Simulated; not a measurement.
# ZrC: response to strain, part 2 of 2

Aim: deform ZrC (equal xy, yz and zx engineering shear strains of -1 %) and compute stress, forces and field gradients with LAPW, PAW and all-electron datasets made for the crystal.

DFT PBEsol; a database cell (COD). «Crystal datasets» are all-electron PAW datasets made for this crystal. Earlier steps stand in the parts before.

**5. All-electron PAW on datasets made for the crystal**

Input file input.yaml:

```yaml
crystal:
  lattice:
    - [-0.0235021, 2.33845895, 2.33845895]
    - [2.33845895, -0.0235021, 2.33845895]
    - [2.33845895, 2.33845895, -0.0235021]
  atoms:
    - { symbol: Zr, position: [0.5, 0.5, 0.5] }
    - { symbol: C, position: [0.0, 0.0, 0.0] }
kpoints:
  mp_grid: { grid: [15, 15, 15] }
scf:
  occupations: { method: fermi_dirac, width: 0.05 }
hamiltonian:
  xc: pbesol
  pseudopotentials: { kind: all_electron, datasets: crystal }
output:
  forces: true
  stress: true
  eigenvalues: true
  efg: { contact_densities: true }
```

Command:

```
> dft run input.yaml --threads 1 --pin off --max-ram 3072MiB --backend cpu --events-out ev --progress --plain --runs-dir out
```

The program printed:

```text
hamiltonian.pseudopotentials.datasets: crystal makes datasets for this crystal and solves the spheres of its atoms anew in each pass: cutoff 280.0 eV, the density's 1120.0 eV; for an error of 0.50 meV an atom under PBE, 1.0 meV for the cell; an energy difference from a run of another recipe may be off by several times the error for the cell, under r2SCAN by more, where some 0.1 meV an atom stays at smaller errors; C in spheres of 1.048 Å, 4 of its electrons in bands; Zr in spheres of 1.302 Å, 12 of its electrons in bands
Zr: output.efg is read without spin–orbit coupling, which moves field gradients at and beside such atoms by some per cent and up to a factor of two; PAW files take it under magnetization.noncollinear and magnetization.spin_orbit
Engine: dft
Pseudopotentials: kind: all_electron
Pseudopotential: Zr, paw, valence charge 12, recommended cutoff 280 eV (normal), Koelling and Harmon's equation, gaussian nucleus
Pseudopotential: C, paw, valence charge 4, recommended cutoff 280 eV (normal), Koelling and Harmon's equation, gaussian nucleus
Functional definition: PBEsol
  exchange = pbesol_x
  correlation = pbesol_c
Crystal: 2 atoms, lattice volume = 25.961 Å³
Basis set: ecut = 280 eV, 283 PW (Γ), exchange–correlation on 40×40×40 points (8 copies of the dense FFT grid, shifted against one another)
Bands: 12, of which v1, the nominal top of the filled ones, is band 8 counted from 1 (7 counted from 0)
Symmetry: 12 space group operations
Space group: R-3m (ITA 166), of the structure as read, at distance tolerance 3.0e-5 Å
k-points: 344 of 3375
Non-local potential: Zr, projectors of the file, l = 0: 2, l = 1: 2, l = 2: 2
Non-local potential: C, projectors of the file, l = 0: 1, l = 1: 2
PAW form: soft (Blöchl's): semilocal exchange-correlation on the pseudo side does not see the compensation charge
PAW one-centre angular grid: Zr, 590 points (default); XC on its mesh's 1873 points in the sphere
PAW one-centre angular grid: C, 110 points (default); XC on its mesh's 1985 points in the sphere
Initial density: superposition of atomic densities (neutral atoms: chi_scale 0, normalization atom)
Initial wavefunctions: pseudopotential atomic-orbital guess
Functional: x = pbesol(κ = 0.804, μ = 0.12345679012345678), c = pbesol(β = 0.046)
iter 1 solved again at ethr=4.82e-2 eV; its pass at ethr=1.00e-1 eV (dr2=7.72e0 eV) is discarded
SCF iter   1: F=—  HF=-98907.913382 eV  |F-HF|=—  |Δ(HF+E_count)|=         —  Δρ=1.41e-1  dr2=7.66e0  ethr=4.82e-2  ⟨swp⟩=2.0  Hψ=21346  notcnv=0
preconditioner: auto → none  [metal: Δε(μ)=0.005 eV  Ē_g=18.242 eV  σ=0.050 eV  W_gap=0.02  n_scr=8 (ndim 8)  ℏωp=27.3 eV  f_vac=0.000  D(μ)=0.11/eV (n_scr^D=0)  sad-step TF]
iter 2 solved again at ethr=3.57e-3 eV; its pass at ethr=4.79e-2 eV (dr2=5.71e-1 eV) is discarded
SCF iter   2: F=—  HF=-98906.486974 eV  |F-HF|=—  |Δ(HF+E_count)|=    1.43e0  Δρ=3.76e-2  dr2=5.19e-1  ethr=3.57e-3  ⟨swp⟩=2.9  Hψ=17565  notcnv=0  defer=14
eigensolver tolerance schedule: the retry pair's looser diagonalisation over-reported the residual by 0.10 of it (diagonalisation noise at 0.11 of the residual, at the tolerance the schedule requests for it); recorded, not acted on — ethr = c·dr2/N_el stays at c = 1.0e-1
SCF iter   3: F=—  HF=-98906.385694 eV  |F-HF|=—  |Δ(HF+E_count)|=   1.01e-1  Δρ=2.19e-2  dr2=1.00e-1  ethr=3.25e-3  ⟨swp⟩=3.2  Hψ=10899  notcnv=0  defer=5
SCF iter   4: F=—  HF=-98906.385998 eV  |F-HF|=—  |Δ(HF+E_count)|=   3.04e-4  Δρ=6.31e-3  dr2=8.48e-3  ethr=6.26e-4  ⟨swp⟩=3.0  Hψ=9605  notcnv=0  defer=5
SCF iter   5: F=—  HF=-98906.383854 eV  |F-HF|=—  |Δ(HF+E_count)|=   2.14e-3  Δρ=1.99e-3  dr2=1.31e-3  ethr=5.30e-5  ⟨swp⟩=2.9  Hψ=11207  notcnv=0  defer=3
SCF iter   6: F=—  HF=-98906.384447 eV  |F-HF|=—  |Δ(HF+E_count)|=   5.93e-4  Δρ=3.84e-4  dr2=1.39e-5  ethr=8.19e-6  ⟨swp⟩=3.0  Hψ=10076  notcnv=0  defer=3
SCF iter   7: F=—  HF=-98906.384450 eV  |F-HF|=—  |Δ(HF+E_count)|=   2.51e-6  Δρ=6.49e-5  dr2=3.16e-7  ethr=8.70e-8  ⟨swp⟩=3.0  Hψ=8283  notcnv=0  defer=2
SCF iter   8: F=-98906.384450 eV  HF=-98906.384450 eV  |F-HF|=4.95e-10  |Δ(HF+E_count)|=   1.61e-7  Δρ=6.93e-6  dr2=5.60e-9  ethr=1.98e-9  ⟨swp⟩=3.0  Hψ=8158  notcnv=0
SCF 1 converged in 8 iterations: F = -98906.384444 eV  dr2 = 5.60e-9
  Residual-converged pass: ⟨swp⟩=4.0  Hψ=10514  notcnv=0  max |occ|·‖R‖ = 5.3e-6 eV (tolerance 5.3e-6 eV)  dr2=5.19e-9  dr2_onsite=1.96e-9  max |Δocc| = 5.7e-9
SCF converged after 8 iterations
Free energy (F): -98906.384444 eV
Harris-Foulkes:  -98906.384444 eV  (|F-HF|=4.95e-10)
Internal energy: -98906.381858 eV  (E = F + TS)
E sigma→0 (E₀):  -98906.383151 eV
Entropy (-TS):   -0.002586 eV (-1.293 meV/atom)
Past the cutoff: the bands carry plane waves up to 1.75 times it, of which those up to 1.5 times it add -0.000263 eV an atom, each by itself; the spheres take 0.000161 eV an atom off the energy for waves past 1.75 times it
By the cutoff:   a pressure is off by up to 0.006 GPa (1.2 times the spheres' own share and the shells' term, over an atom's volume, and 0.004 GPa: a bound that held against runs at twice the plane waves)
Past the cutoffs: a stress includes 0.0013 GPa for waves and charges beyond them, in addition to the slope of what the spheres take
In the spheres:  the bands' charges fall short by 8.0e-7 e at most (sound up to 1e-3)
Fermi energy:    16.385312 eV
--- Per-component energies (eV) ---
  The terms above E_closure are by the made datasets' own strengths, without shells solved beside the bands.
--- Forces (eV/Å), atoms counted from 1 ---
  atom   1  Zr    -0.00000000     0.00000000    -0.00000000
  atom   2  C      0.00000000     0.00000000    -0.00000000
  max |Σ_I F_I| component: 3.81e-30 eV/Å
--- Stress (GPa, compression-positive) ---
       -4.508607       1.513970       1.513970
        1.513970      -4.508607       1.513970
        1.513970       1.513970      -4.508607
  P = ⅓ Tr σ = -4.5086 GPa (-45.086 kbar)
--- PAW observables at the nuclei: V_zz in 10²¹ V/m², potentials from the cell's mean, atoms counted from 1 ---
  atom   1  Zr V_zz =    +0.138654   η = 0.0000   by run symmetry: allowed
            electrostatic potential = -5927.995504 V   contact ρ = 489774.404441 e/Å³
  atom   2  C  V_zz =    +0.039495   η = 0.0000   by run symmetry: allowed
            electrostatic potential = -422.468998 V   contact ρ = 862.827851 e/Å³
--- Band table (eV; the first three rows and the last of 344) ---
  k-point 0: bands = ["-31.5748", "-9.3214", "-9.3214", "-9.3045", "5.1101", "17.3176", "17.3176", "17.3876", "17.3876", "17.4087"]
  k-point 1: bands = ["-31.5705", "-9.3602", "-9.3245", "-9.3097", "5.2123", "16.4855", "16.6941", "16.8066", "17.6500", "17.7759"]
  k-point 2: bands = ["-31.5582", "-9.4721", "-9.3334", "-9.3205", "5.5072", "15.4639", "15.8615", "15.9773", "17.9678", "18.0968"]
  k-point 343: bands = ["-31.4638", "-10.1804", "-9.4357", "-9.4146", "8.1851", "11.1788", "13.4247", "13.4551", "20.6963", "20.9042"]
```

Wall time 18 s (1 thread of Arm Neoverse V2, shared host); peak memory 0.65 GiB.

Result: pressure -4.51 GPa; no gap; Vzz Zr1 0.14 (η = 0.00), C2 0.04 (η = 0.00) (10²¹ V/m²).

**6. Side by side**

Stress (GPa, compression positive):

```
          method     xx     yy     zz    yz    xz    xy
            LAPW  -4.51  -4.51  -4.51  1.51  1.51  1.51
             PAW  -4.57  -4.57  -4.57  1.51  1.51  1.51
crystal datasets  -4.51  -4.51  -4.51  1.51  1.51  1.51
```

| method | pressure (GPa) | Vzz Zr1 (10²¹ V/m²) | Vzz C2 (10²¹ V/m²) | SCF cycles, all passes |
| --- | --- | --- | --- | --- |
| LAPW | -4.51 | – | – | 10 |
| PAW | -4.57 | 0.14 | 0.04 | 6 |
| crystal datasets | -4.51 | 0.14 | 0.04 | 8 |

**7. Outcome**

The summary covers parts 1 to 2.

```
                                 quantity                                              value
                                 pressure  LAPW -4.51, PAW -4.57, crystal datasets -4.51 GPa
largest shear or deviatoric stress (LAPW)                                           1.51 GPa
```

In words: The largest part of the stress beyond the pressure is 1.51 GPa in size; the atoms are carried along and not relaxed. No run of the undeformed cell stands beside it, so the pressure holds what the given cell had before the change. PAW: stress within 0.06 GPa of LAPW. Crystal datasets: stress within 0.01 GPa of LAPW.
